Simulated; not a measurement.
# Cl₂H₄N₂Ti: one molecule under many settings, part 2 of 2

Gaussian basis; the settings change from run to run.

### 7 r2SCAN0/x2c-TZVPPall

Set apart from the defaults: D4 dispersion.

The input, in.yaml:

```yaml
crystal:
  periodic: [false, false, false]
  atoms:
    - {symbol: N, position_ang: [-1.162608, 0.889365, -0.536167]}
    - {symbol: Ti, position_ang: [0.401696, -0.106980, -0.455576]}
    - {symbol: N, position_ang: [0.513173, -0.719601, 1.287170]}
    - {symbol: Cl, position_ang: [0.248037, -1.817297, -1.846946]}
    - {symbol: Cl, position_ang: [2.123502, 1.203675, -0.905382]}
    - {symbol: H, position_ang: [-1.808257, 1.053650, 0.221460]}
    - {symbol: H, position_ang: [-1.473737, 1.347234, -1.383578]}
    - {symbol: H, position_ang: [1.047987, -0.263353, 2.014560]}
    - {symbol: H, position_ang: [0.198706, -1.632994, 1.587359]}
basis:
  gaussian: {orbitals: x2c-TZVPPall}
hamiltonian: {xc: {name: r2SCAN0}, dispersion: d4}
output: {forces: true}
```

Launch:

```sh
> dft run in.yaml --threads 4 --pin off --events-out ev --progress --plain --max-ram 10444MiB
```

Log:

```text
Functional definition: r2SCAN0
  name "r2SCAN0"
  cite "Bursch, Neugebauer, Ehlert & Grimme, J. Chem. Phys. 156, 134105 (2022) doi:10.1063/5.0086040"
  cite "Furness, Kaplan, Ning, Perdew & Sun, J. Phys. Chem. Lett. 11, 8208 (2020) doi:10.1021/acs.jpclett.0c02405"
  cite "Furness, Kaplan, Ning, Perdew & Sun, J. Phys. Chem. Lett. 11, 9248 (2020) doi:10.1021/acs.jpclett.0c03077"
  parent r2scan
  parameter a = 0.25
  parameter k0 = 0.174
  parameter k1 = 0.065
  parameter a1 = 4.9479
  exchange = (1 - a)*r2scan_x(k0 = k0, k1 = k1, a1 = a1) + a*exact_x
  correlation = r2scan_c
1667 factors; their error is unknown
mean field evaluation 1: about -51392.1117 eV, gradient 8.5e1 eV
mean field evaluation 2: about -51247.8540 eV, gradient 3.1e2 eV
mean field evaluation 4: about -51403.1011 eV, gradient 3.5e1 eV
mean field evaluation 8: about -51405.5490 eV, gradient 1.9e-1 eV
mean field evaluation 16: about -51405.6679 eV, gradient 2.4e-3 eV
mean field -51405.66794058 eV, -1889.1234528030 hartree, gradient 2.8e-5 eV, S^2 0.000000; 0 other end points of the search recorded, 0 dependent functions left out
the calculation of the forces begins
reference -51405.66795211 eV, -1889.1234532268 hartree; 37, 37 occupied and 229, 229 virtual orbitals, 1667 factors
Total energy: -51405.74549880 eV, -1889.1263030150 hartree
Relativity: scalar
Atom 0 at    -1.162608     0.889365    -0.536167 Å, force    -0.085669     0.059080    -0.018265 eV/Å
Atom 1 at     0.401696    -0.106980    -0.455576 Å, force    -0.096179     0.028640     0.099653 eV/Å
Atom 2 at     0.513173    -0.719601     1.287170 Å, force     0.048337    -0.053753     0.075665 eV/Å
Atom 3 at     0.248037    -1.817297    -1.846946 Å, force     0.008716     0.025614     0.024952 eV/Å
Atom 4 at     2.123502     1.203675    -0.905382 Å, force    -0.023900    -0.026750     0.008704 eV/Å
Atom 5 at    -1.808257     1.053650     0.221460 Å, force     0.139846    -0.028788    -0.185776 eV/Å
Atom 6 at    -1.473737     1.347234    -1.383578 Å, force     0.054249    -0.097237     0.203124 eV/Å
Atom 7 at     1.047987    -0.263353     2.014560 Å, force    -0.124870    -0.118228    -0.155416 eV/Å
Atom 8 at     0.198706    -1.632994     1.587359 Å, force     0.079471     0.211423    -0.052641 eV/Å
Dipole moment:    -0.438566     0.096459     0.564216 e Å
```

It took 10 s on 4 threads of Intel Xeon Platinum 8259CL at 2.50GHz, shared host; peak memory 1 GiB.

Largest force 0.234 eV/Å, dipole 3.46 D.

### 8 revPBE0/def2-SVP

Edit in.yaml of step 7 so:

```diff
@@ -13,4 +13,3 @@
 basis:
-  gaussian: {orbitals: x2c-TZVPPall}
-hamiltonian: {xc: {name: r2SCAN0}, dispersion: d4}
-output: {forces: true}
+  gaussian: {orbitals: def2-SVP}
+hamiltonian: {xc: {name: revPBE0}}
```

Same command.

Log:

```text
Functional definition: revPBE0
  name "revPBE0"
  cite "Zhang & Yang, Phys. Rev. Lett. 80, 890 (1998) doi:10.1103/PhysRevLett.80.890"
  cite "Adamo & Barone, J. Chem. Phys. 110, 6158 (1999) doi:10.1063/1.478522"
  cite "Perdew, Burke & Ernzerhof, Phys. Rev. Lett. 77, 3865 (1996) doi:10.1103/PhysRevLett.77.3865"
  parameter a = 0.25
  parameter kappa = 1.245
  parameter beta = 0.06672455060314922
  exchange = (1 - a)*pbe_x(kappa = kappa, mu = beta*pi^2/3) + a*exact_x
  correlation = pbe_c(beta = beta)
1161 factors; integrals over basis functions are off by at most 1.2e-3 eV
mean field evaluation 1: about -51176.4961 eV, gradient 7.9e1 eV
mean field evaluation 2: about -50948.1685 eV, gradient 3.4e2 eV
mean field evaluation 4: about -51186.4812 eV, gradient 3.7e1 eV
mean field evaluation 8: about -51189.6244 eV, gradient 8.6e-1 eV
mean field evaluation 16: about -51189.7876 eV, gradient 1.7e-4 eV
mean field -51189.78759357 eV, -1881.1899963793 hartree, gradient 4.3e-5 eV, S^2 0.000000; 0 other end points of the search recorded, 0 dependent functions left out
reference -51189.78768780 eV, -1881.1899998423 hartree; 37, 37 occupied and 78, 78 virtual orbitals, 1161 factors
Total energy: -51189.78768780 eV, -1881.1899998423 hartree
```

It took 1.9 s on 4 threads of Intel Xeon Platinum 8259CL at 2.50GHz, shared host.

### 9 wB97/pcseg-2

Options: the search for lower states set to light.

Edit in.yaml of step 8 so:

```diff
@@ -13,3 +13,4 @@
 basis:
-  gaussian: {orbitals: def2-SVP}
-hamiltonian: {xc: {name: revPBE0}}
+  gaussian: {orbitals: pcseg-2}
+hamiltonian: {xc: {name: wB97}}
+scf: {lower_state_search: light}
```

Launched as before.

Log:

```text
Functional definition: wB97
  name "wB97"
  cite "Chai & Head-Gordon, J. Chem. Phys. 128, 084106 (2008) doi:10.1063/1.2834918"
  cite "Becke, J. Chem. Phys. 107, 8554 (1997) doi:10.1063/1.475007"
  parameter omega = 0.4/bohr
  parameter cx1 = 1.13116
  parameter cx2 = -2.74915
  parameter cx3 = 12.0900
  parameter cx4 = -5.71642
  parameter css1 = -2.55352
  parameter css2 = 11.8926
  parameter css3 = -26.9452
  parameter css4 = 17.0927
  parameter cos1 = 3.99051
  parameter cos2 = -17.0066
  parameter cos3 = 1.07292
  parameter cos4 = 8.88211
  # The coefficients of nought are those of the uniform gas.
  exchange = spin_sum(e_x_unif_sr(omega)*poly(b97_u_x, 1, cx1, cx2, cx3, cx4)) + exact_x_lr(omega)
  correlation = spin_sum(e_c_pw_same_spin*poly(b97_u_same, 1, css1, css2, css3, css4))
      + integral(e_c_pw_opposite_spin*poly(b97_u_opposite, 1, cos1, cos2, cos3, cos4))
1489 factors; their error is unknown
366 factors; integrals over basis functions are off by at most 6.0e-5 eV
mean field evaluation 1: about -51201.7227 eV, gradient 7.9e1 eV
mean field evaluation 2: about -51127.1155 eV, gradient 2.5e2 eV
mean field evaluation 4: about -51213.8856 eV, gradient 1.2e1 eV
mean field evaluation 8: about -51214.1537 eV, gradient 2.0e-1 eV
mean field evaluation 16: about -51214.1033 eV, gradient 8.4e-4 eV
mean field -51214.10332764 eV, -1882.0835831246 hartree, gradient 1.0e-5 eV, S^2 0.000000; 0 other end points of the search recorded, 0 dependent functions left out
reference -51214.10331704 eV, -1882.0835827351 hartree; 37, 37 occupied and 203, 203 virtual orbitals, 1489 factors
Total energy: -51214.10331704 eV, -1882.0835827351 hartree
```

Wall time 7 s (4 threads of Intel Xeon Platinum 8259CL at 2.50GHz, shared host); peak memory 0.56 GiB.

### 10 PBE0-DH/cc-pVDZ

This run has relativity set to none.

Edit in.yaml of step 9 so:

```diff
@@ -13,4 +13,4 @@
 basis:
-  gaussian: {orbitals: pcseg-2}
-hamiltonian: {xc: {name: wB97}}
-scf: {lower_state_search: light}
+  gaussian: {orbitals: cc-pVDZ}
+hamiltonian: {xc: {name: PBE0-DH}, pseudopotentials: {relativity: none}}
+output: {forces: true}
```

Same command.

Log:

```text
Functional definition: PBE0-DH
  name "PBE0-DH"
  cite "Brémond & Adamo, J. Chem. Phys. 135, 024106 (2011) doi:10.1063/1.3604569"
  cite "Perdew, Burke & Ernzerhof, Phys. Rev. Lett. 77, 3865 (1996) doi:10.1103/PhysRevLett.77.3865"
  parameter a = 1/2
  parameter c = 1/8
  exchange = (1 - a)*pbe_x + a*exact_x
  correlation = (1 - c)*pbe_c + c*(mp2_os + mp2_ss)
1300 factors; integrals over basis functions are off by at most 1.2e-3 eV
mean field evaluation 1: about -51178.6327 eV, gradient 6.7e1 eV
mean field evaluation 2: about -51178.7372 eV, gradient 6.7e1 eV
mean field evaluation 4: about -51186.3008 eV, gradient 2.9e1 eV
mean field evaluation 8: about -51188.1056 eV, gradient 3.3e-1 eV
mean field evaluation 16: about -51188.1117 eV, gradient 1.8e-3 eV
mean field -51188.11173962 eV, -1881.1284098826 hartree, gradient 2.1e-6 eV, S^2 0.000000; 0 other end points of the search recorded, 0 dependent functions left out
17 core orbitals not correlated: weight in the atoms' cores, before any rotation towards them, 1.000 or more for the frozen orbitals, at most 0.000 for the correlated occupied ones
reference -51188.11178267 eV, -1881.1284114648 hartree; 20, 20 occupied and 90, 90 virtual orbitals, 1300 factors
second order -34.44171042 eV of doubles, -0.00000000 eV of singles
the calculation of the forces begins
Total energy: -51192.41699647 eV, -1881.2866251539 hartree
Atom 0 at    -1.162608     0.889365    -0.536167 Å, force     0.530667    -0.347891     0.059527 eV/Å
Atom 1 at     0.401696    -0.106980    -0.455576 Å, force    -0.300969     0.075910     0.355989 eV/Å
Atom 2 at     0.513173    -0.719601     1.287170 Å, force    -0.085262     0.244729    -0.615827 eV/Å
Atom 3 at     0.248037    -1.817297    -1.846946 Å, force    -0.004026    -0.011003    -0.005785 eV/Å
Atom 4 at     2.123502     1.203675    -0.905382 Å, force     0.008685     0.009640     0.000717 eV/Å
Atom 5 at    -1.808257     1.053650     0.221460 Å, force    -0.151931     0.043827     0.161881 eV/Å
Atom 6 at    -1.473737     1.347234    -1.383578 Å, force    -0.050716     0.088400    -0.182705 eV/Å
Atom 7 at     1.047987    -0.263353     2.014560 Å, force     0.122252     0.102080     0.161113 eV/Å
Atom 8 at     0.198706    -1.632994     1.587359 Å, force    -0.068700    -0.205692     0.065090 eV/Å
Dipole moment:    -0.489275     0.108840     0.625498 e Å
```

It took 9.5 s on 4 threads of Intel Xeon Platinum 8259CL at 2.50GHz, shared host.

Largest force 0.668 eV/Å, dipole 3.85 D.

### 11 All runs side by side

| level | charge | multiplicity | geometry | functions | energy (eV) | time |
| --- | --- | --- | --- | --- | --- | --- |
| wB97X-V/6-31G* | 0 | 1 | relaxed, point charge | 112 | -51200.833 | 8.5 s |
| r2SCAN50/cc-pVTZ | 0 | 1 | relaxed, point charge | 252 | -51207.651 | 11 s |
| wB97M-V/STO-3G | 0 | 1 | relaxed | 50 | -50667.712 | 3 s |
| BLYP/cc-pVTZ | 0 | 1 | relaxed, point charge | 252 | -51214.666 | 3.2 s |
| B2PLYP/def2-SVP | -1 | 2 | relaxed, point charge | 115 | -51186.574 | 27 s |
| r2SCAN0/x2c-TZVPPall | 0 | 1 | relaxed | 266 | -51405.745 | 10 s |
| revPBE0/def2-SVP | 0 | 1 | relaxed | 115 | -51189.788 | 1.9 s |
| wB97/pcseg-2 | 0 | 1 | relaxed | 240 | -51214.103 | 7 s |
| PBE0-DH/cc-pVDZ | 0 | 1 | relaxed | 127 | -51192.417 | 9.5 s |

### 12 Results

What follows sums up all 2 parts.

| quantity | value |
| --- | --- |
| runs | 9 |
| quickest | revPBE0/def2-SVP, 1.9 s |
| slowest | B2PLYP/def2-SVP, 27 s |
| spread of total energies, same state and geometry | 738.0 eV |
| dipole, same state and geometry | 3.46 to 3.85 D |

What this shows: B2PLYP/def2-SVP took 14 times as long as revPBE0/def2-SVP. The jobs differ in tasks and options as well as level. Total energies at one charge and spin differ by 738 eV between levels, so only differences within one level mean anything. Some of these runs are scalar-relativistic and others not, which shifts the totals of all-electron atoms past neon by several eV an atom and more; core potentials, where a basis has them, take the core out of the total altogether. At the PBE0-D4/def2-TZVP geometry and in the same state, the sound runs without point charges leave forces up to 0.67 eV/Å (PBE0-DH/cc-pVDZ).
